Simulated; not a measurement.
# InCo3N: a scan of the volume, part 2 of 3

Aim, for InCo3N: follow energy and moments against volume.

DFT PBE, scalar-relativistic, plane waves, PAW. Earlier steps stand in the parts before.

### 6 V/V0 = 0.96, start: ferromagnetic

File input.yaml:

```yaml
crystal:
  lattice:
    - [3.7753774697, 0.0, 0.0]
    - [0.0, 3.7753774697, 0.0]
    - [0.0, 0.0, 3.7753774697]
  atoms:
    - { symbol: In, position: [0.0, 0.0, 0.0] }
    - { symbol: Co, position: [0.5, 0.5, 0.0], spin: 3.0 }
    - { symbol: Co, position: [0.5, 0.0, 0.5], spin: 3.0 }
    - { symbol: Co, position: [0.0, 0.5, 0.5], spin: 3.0 }
    - { symbol: "N", position: [0.5, 0.5, 0.5] }
basis:
  ecutwfc: 420
kpoints:
  mp_grid: { grid: [10, 10, 10] }
hamiltonian:
  xc: pbe
scf:
  occupations: { method: gaussian, width: 0.1 }
  lower_state_search: "off"
output:
  forces: true
  stress: true
  eigenvalues: true
  populations: true
magnetization:
  spin_polarized: true
```

The run is started by

```sh
$ dft run input.yaml --threads 1 --pin off --max-ram 2560MiB --backend cpu --events-out ev --progress --plain --runs-dir out
```

Standard output:

```text
Warning: RAYON_NUM_THREADS=1 ignored (pool sized by the plan → 1); use --threads N
Engine: dft, aarch64-unknown-linux-gnu
Pseudopotentials: kind: paw
Pseudopotential: In, paw, valence charge 13, recommended cutoff 420 eV (normal), In.paw
Pseudopotential: Co, paw, valence charge 17, recommended cutoff 420 eV (normal), Co.paw
Pseudopotential: N, paw, valence charge 5, recommended cutoff 420 eV (normal), N.paw
Functional definition: PBE
  parameter kappa = 0.804
  parameter beta = 0.06672455060314922
  exchange = pbe_x(kappa = kappa, mu = beta*pi^2/3)
  correlation = pbe_c(beta = beta)
Crystal: 5 atoms, lattice volume = 53.812 Å³
Basis set: ecut = 420 eV, 1021 PW (Γ), exchange–correlation on 54×54×54 points (8 copies of the dense FFT grid, shifted against one another)
Bands: 47, of which v1, the nominal top of the filled ones, is band 35 counted from 1 (34 counted from 0)
Symmetry: 48 space group operations
Space group: Pm-3m (ITA 221), of the structure as read, at distance tolerance 3.8e-5 Å
Magnetic group: BNS 221.92 (UNI 1594), of the structure as read, at distance tolerance 3.8e-5 Å
k-points: 56 of 1000
Non-local potential: In, projectors of the file, l = 0: 2, l = 1: 2, l = 2: 2, l = 3: 2
Non-local potential: Co, projectors of the file, l = 0: 3, l = 1: 2, l = 2: 3, l = 3: 1
Non-local potential: N, projectors of the file, l = 0: 2, l = 1: 2, l = 2: 1
PAW form: soft (Blöchl's): semilocal exchange-correlation on the pseudo side does not see the compensation charge
PAW one-centre angular grid: In, 590 points (default); XC on 64 Gauss nodes
PAW one-centre angular grid: Co, 590 points (default); XC on 64 Gauss nodes
PAW one-centre angular grid: N, 110 points (default); XC on 64 Gauss nodes
Initial density: superposition of atomic densities (chi_scale 0.1, normalization cell, long waves kept (reshape's long-wave potential 0.01 eV rms))
Starting moments: Σ|m| = 9 μB on 3 of 5 sites
Initial wavefunctions: pseudopotential atomic-orbital guess
Functional: x = pbe(κ = 0.804, μ = 0.2195149727645171), c = pbe(β = 0.06672455060314922)
SCF iter   1: F=—  HF=-21360.153049 eV  |F-HF|=—  |Δ(HF+E_count)|=         —  Δρ=2.42e-1 (↑9.78e-2 ↓2.42e-1)  dr2=1.05e1  dr2_m=1.35e1  M=3.417 μB ∫|m|=4.139 μB  β_m=0.30  ethr=3.10e-3  ⟨swp⟩=6.1  Hψ=18422  notcnv=0  defer=65
preconditioner: auto → Kerker (q_TF=auto, 2.844 Å⁻¹)  [metal: Δε(μ)=0.021 eV  Ē_g=13.076 eV  σ=0.100 eV  W_gap=0.12  n_scr=18 (ndim 8)  ℏωp=34.0 eV  f_vac=0.000  D(μ)=2.91/eV (n_scr^D=26)]
spin=Collinear: Kerker preconditioning applied to the charge; magnetization (m = ρ↑ − ρ↓) channel mixes plain (no charge-response kernel on spin).
SCF iter   2: F=—  HF=-21358.677694 eV  |F-HF|=—  |Δ(HF+E_count)|=    1.48e0  Δρ=1.52e-1 (↑1.51e-1 ↓1.52e-1)  dr2=7.85e-1  dr2_m=1.10e1  M=3.809 μB ∫|m|=4.615 μB  β_m=0.30  ethr=3.10e-3  ⟨swp⟩=3.2  Hψ=10383  notcnv=0  defer=577
Mixer restart at iter 2: flushing history
spin-set hold released at iteration 2 (the charge has settled, or the pull on large starting moments outlasts its swing): the magnetisation degrees of freedom join the quasi-Newton model from the next iteration; the mixer history was flushed
SCF iter   3: F=—  HF=-21359.325556 eV  |F-HF|=—  |Δ(HF+E_count)|=   6.48e-1  Δρ=1.21e-1 (↑1.16e-1 ↓1.21e-1)  dr2=5.43e-1  dr2_m=6.73e0  M=3.579 μB ∫|m|=4.313 μB  β_m=0.62  ethr=1.14e-3  ⟨swp⟩=2.0  Hψ=6970  notcnv=0  defer=562
SCF iter   4: F=—  HF=-21360.406929 eV  |F-HF|=—  |Δ(HF+E_count)|=    1.08e0  Δρ=3.38e-2 (↑3.38e-2 ↓1.67e-2)  dr2=7.36e-1  dr2_m=4.11e-2  M=2.895 μB ∫|m|=3.326 μB  β_m=0.51  ethr=7.86e-4  ⟨swp⟩=2.7  Hψ=8641  notcnv=0  defer=562
SCF iter   5: F=—  HF=-21360.303188 eV  |F-HF|=—  |Δ(HF+E_count)|=   1.04e-1  Δρ=1.02e-2 (↑1.02e-2 ↓6.73e-3)  dr2=2.77e-2  dr2_m=2.12e-2  M=2.775 μB ∫|m|=3.179 μB  β_m=0.76  ethr=7.86e-4  ⟨swp⟩=2.0  Hψ=7872  notcnv=0  defer=581
SCF iter   6: F=—  HF=-21360.313368 eV  |F-HF|=—  |Δ(HF+E_count)|=   1.02e-2  Δρ=5.26e-3 (↑5.26e-3 ↓2.26e-3)  dr2=1.58e-2  dr2_m=2.14e-3  M=2.728 μB ∫|m|=3.070 μB  β_m=0.86  ethr=4.01e-5  ⟨swp⟩=2.2  Hψ=7579  notcnv=0  defer=576
SCF iter   7: F=—  HF=-21360.312504 eV  |F-HF|=—  |Δ(HF+E_count)|=   8.64e-4  Δρ=1.62e-3 (↑5.42e-4 ↓1.62e-3)  dr2=1.33e-3  dr2_m=1.98e-4  M=2.689 μB ∫|m|=2.998 μB  β_m=0.93  ethr=2.30e-5  ⟨swp⟩=2.3  Hψ=7919  notcnv=0  defer=576
SCF iter   8: F=—  HF=-21360.312662 eV  |F-HF|=—  |Δ(HF+E_count)|=   1.58e-4  Δρ=1.18e-3 (↑5.06e-4 ↓1.18e-3)  dr2=9.68e-4  dr2_m=6.94e-5  M=2.682 μB ∫|m|=2.986 μB  β_m=0.97  ethr=1.93e-6  ⟨swp⟩=1.0  Hψ=4694  notcnv=0  defer=576
SCF iter   9: F=—  HF=-21360.312522 eV  |F-HF|=—  |Δ(HF+E_count)|=   1.40e-4  Δρ=1.53e-4 (↑1.53e-4 ↓8.38e-5)  dr2=1.27e-5  dr2_m=1.53e-6  M=2.681 μB ∫|m|=2.983 μB  β_m=0.98  ethr=1.40e-6  ⟨swp⟩=2.0  Hψ=5852  notcnv=0  defer=576
SCF iter  10: F=—  HF=-21360.312314 eV  |F-HF|=—  |Δ(HF+E_count)|=   2.08e-4  Δρ=3.20e-5 (↑3.00e-5 ↓3.20e-5)  dr2=9.89e-7  dr2_m=1.39e-7  M=2.679 μB ∫|m|=2.981 μB  β_m=0.99  ethr=1.85e-8  ⟨swp⟩=2.0  Hψ=6882  notcnv=0  defer=576
SCF iter  11: F=—  HF=-21360.312314 eV  |F-HF|=—  |Δ(HF+E_count)|=  5.64e-10  Δρ=1.24e-5 (↑1.24e-5 ↓1.21e-5)  dr2=2.04e-7  dr2_m=1.37e-8  M=2.679 μB ∫|m|=2.980 μB  β_m=0.89  ethr=1.43e-9  ⟨swp⟩=2.0  Hψ=6391  notcnv=0  defer=576
SCF iter  12: F=-21360.312314 eV  HF=-21360.312314 eV  |F-HF|=1.82e-8  |Δ(HF+E_count)|=   3.08e-8  Δρ=4.51e-6 (↑4.51e-6 ↓3.86e-6)  dr2=2.19e-8  dr2_m=5.01e-10  M=2.679 μB ∫|m|=2.980 μB  ethr=1.45e-10  ⟨swp⟩=9.6  Hψ=20998  notcnv=0
SCF 1 converged in 12 iterations: F = -21360.312314 eV  dr2 = 2.19e-8
SCF converged after 12 iterations
Magnetization: 2.6788 μB (35.8394 up, 33.1606 down)
Absolute magnetization: 2.9789 μB (∫|ρ↑−ρ↓|, with the PAW one-centre terms)
Spin contamination: 0.0384 ħ² per cell (⟨S²⟩ above its minimum at these occupations)
Per-site moments (μB) at R_I (Å): [(-0.030599683800423178, 1.101207941775059), (0.8472341724407692, 0.778671603125625), (0.8472341724407694, 0.778671603125625), (0.8472341724407689, 0.778671603125625), (0.10948915933326712, 0.778671603125625)]
Free energy (F): -21360.312314 eV
Harris-Foulkes:  -21360.312314 eV  (|F-HF|=1.82e-8)
Internal energy: -21360.298273 eV  (E = F + TS)
E sigma→0 (E₀):  -21360.305293 eV
Entropy (-TS):   -0.014040 eV (-2.808 meV/atom)
Fermi energy:    18.530170 eV
--- Per-component energies (eV) ---
  E_band       = -630.379085
  E_kinetic    = 1743.978815
  E_local      = -10178.672841  (includes V_loc(G=0)·N_el)
  E_nonlocal   = 1793.765735
  E_hartree    = 4305.793771
  E_xc         = -753.954318
  E_vxc        = -793.833558  (∫ρ·V_xc dr)
  E_paw        = -8838.829318  (= ΣΔE_a)
  E_vpaw       = -1807.188145  (= ΣTr[D̂ρ^β])
  E_aug_tail   = 0.000174  (compensation charges beyond the density's cutoff)
  E_ewald      = -9432.380291
  E_smearing   = -0.014040  (= −TS)
  E_closure    = -0.000000  (closes the sum)
  Σ components = -21360.312314   (vs F -21360.312314, Δ=0.00e0)
--- Forces (eV/Å), atoms counted from 1 ---
  atom   1  In     0.00000000     0.00000000     0.00000000
  atom   2  Co     0.00000000    -0.00000000     0.00000000
  atom   3  Co    -0.00000000    -0.00000000    -0.00000000
  atom   4  Co     0.00000000     0.00000000    -0.00000000
  atom   5  N      0.00000000     0.00000000     0.00000000
  max |Σ_I F_I| component: 1.62e-28 eV/Å
--- Stress (GPa, compression-positive) ---
       13.015192       0.000000       0.000000
        0.000000      13.015192       0.000000
        0.000000       0.000000      13.015192
  P = ⅓ Tr σ = 13.0152 GPa (130.152 kbar)
--- Band table (eV; the first three rows and the last of 112) ---
  k-point 0 ↑: bands = ["-77.0403", "-77.0166", "-77.0166", "-40.8612", "-40.8612", "-40.8612", "-40.0895", "-40.0895", "-40.0895", "-40.0774", "-40.0774", "-40.0774", "0.5966", "3.7394", "3.7394", "3.8515", "3.8515", "3.8515", "9.2648", "12.8726", "12.8726", "12.8726", "14.6628", "14.6628", "14.6628", "15.2631", "15.2631", "16.9000", "16.9000", "17.2127", "17.2127", "17.2127", "17.5826", "17.5826", "17.5826", "17.9427", "20.0382", "21.0528", "21.0528", "21.0528", "24.4299", "24.4299", "28.7042", "29.2410", "29.2410", "29.2410", "33.6269"]
  k-point 1 ↑: bands = ["-77.0398", "-77.0171", "-77.0166", "-40.8610", "-40.8610", "-40.8610", "-40.0901", "-40.0893", "-40.0893", "-40.0778", "-40.0778", "-40.0775", "0.6432", "3.7433", "3.7553", "3.8506", "3.8506", "3.8528", "9.3130", "12.6118", "12.8154", "12.8154", "14.6699", "14.7193", "14.7193", "15.2054", "15.3206", "16.8978", "16.9187", "17.1537", "17.1537", "17.1969", "17.5828", "17.5860", "17.5860", "17.8996", "20.0493", "20.7754", "21.2258", "21.2258", "24.4571", "24.9424", "28.8160", "28.9924", "28.9924", "29.0546", "33.1834"]
  k-point 2 ↑: bands = ["-77.0384", "-77.0186", "-77.0167", "-40.8605", "-40.8605", "-40.8603", "-40.0915", "-40.0888", "-40.0888", "-40.0789", "-40.0789", "-40.0778", "0.7696", "3.7533", "3.7967", "3.8484", "3.8484", "3.8563", "9.4163", "12.0995", "12.6830", "12.6830", "14.6888", "14.8395", "14.8395", "14.9377", "15.4853", "16.8194", "16.8901", "17.0299", "17.0299", "17.1554", "17.5830", "17.5982", "17.5982", "17.7741", "20.1070", "20.4420", "21.6751", "21.6751", "24.5455", "25.9876", "27.8938", "28.3887", "28.3887", "30.0648", "32.7657"]
  k-point 55 ↓: bands = ["-75.9551", "-75.9551", "-75.9551", "-39.8391", "-39.6674", "-39.6674", "-39.1386", "-39.1386", "-39.1386", "-39.0419", "-39.0419", "-39.0419", "2.4072", "3.7133", "3.7133", "3.7133", "3.9896", "3.9896", "10.3784", "10.3784", "10.3784", "12.3401", "15.7448", "15.7448", "15.7448", "16.6280", "16.6280", "16.6280", "17.0330", "17.0330", "17.0330", "18.0526", "18.0526", "18.8628", "18.8628", "18.8628", "20.3988", "20.3988", "20.3988", "21.0800", "27.0096", "27.0096", "27.0096", "27.8781", "34.5518", "34.5518", "34.5518"]
--- Löwdin populations: 5 sites ---
  site symbol       q [e]    m [muB]
     0     In     13.6120    -0.0693
     1     Co     16.4172     0.8797
     2     Co     16.4172     0.8797
     3     Co     16.4172     0.8797
     4      N      5.7605     0.1620
  spilling = 0.005446 (of n_electrons = 69.000000)
```

It took 24 s on 1 thread of Arm Neoverse V2, shared host; peak memory 0.47 GiB.

Read-out: -4272.0611 eV/atom at zero smearing, pressure 13.02 GPa and no gap on the mesh. Site moments in spheres: Co +0.85 (×3), N +0.11 μB; cell moment 2.68 μB.

### 7 V/V0 = 1.04, start: ferromagnetic

Changes to input.yaml since step 6:

```diff
@@ -2,5 +2,5 @@
   lattice:
-    - [3.7753774697, 0.0, 0.0]
-    - [0.0, 3.7753774697, 0.0]
-    - [0.0, 0.0, 3.7753774697]
+    - [3.8774637694, 0.0, 0.0]
+    - [0.0, 3.8774637694, 0.0]
+    - [0.0, 0.0, 3.8774637694]
   atoms:
```

The run is started by

```sh
$ dft run input.yaml --threads 1 --pin off --max-ram 2560MiB --backend cpu --events-out ev --progress --plain --runs-dir out
```

Standard output (excerpt; [...] marks lines left out):

```text
[...]
SCF converged after 12 iterations
Magnetization: 2.9418 μB (35.9709 up, 33.0291 down)
Absolute magnetization: 3.3047 μB (∫|ρ↑−ρ↓|, with the PAW one-centre terms)
Spin contamination: 0.0471 ħ² per cell (⟨S²⟩ above its minimum at these occupations)
[...]
       -0.000000      -4.177228       0.000000
        0.000000       0.000000      -4.177228
  P = ⅓ Tr σ = -4.1772 GPa (-41.772 kbar)
--- Band table (eV; the first three rows and the last of 112) ---
[...]
--- Löwdin populations: 5 sites ---
  site symbol       q [e]    m [muB]
     0     In     13.6384    -0.0921
     1     Co     16.3925     0.9764
     2     Co     16.3925     0.9764
     3     Co     16.3925     0.9764
     4      N      5.8037     0.1654
  spilling = 0.005515 (of n_electrons = 69.000000)
```

Wall time 26 s (1 thread of Arm Neoverse V2, shared host); peak memory 0.47 GiB.

This run gives -4272.0823 eV/atom at zero smearing, pressure -4.18 GPa and no gap on the mesh. Site moments in spheres: Co +0.94 (×3), N +0.11 μB; cell moment 2.94 μB.

(Part 2 of 3 ends here.)
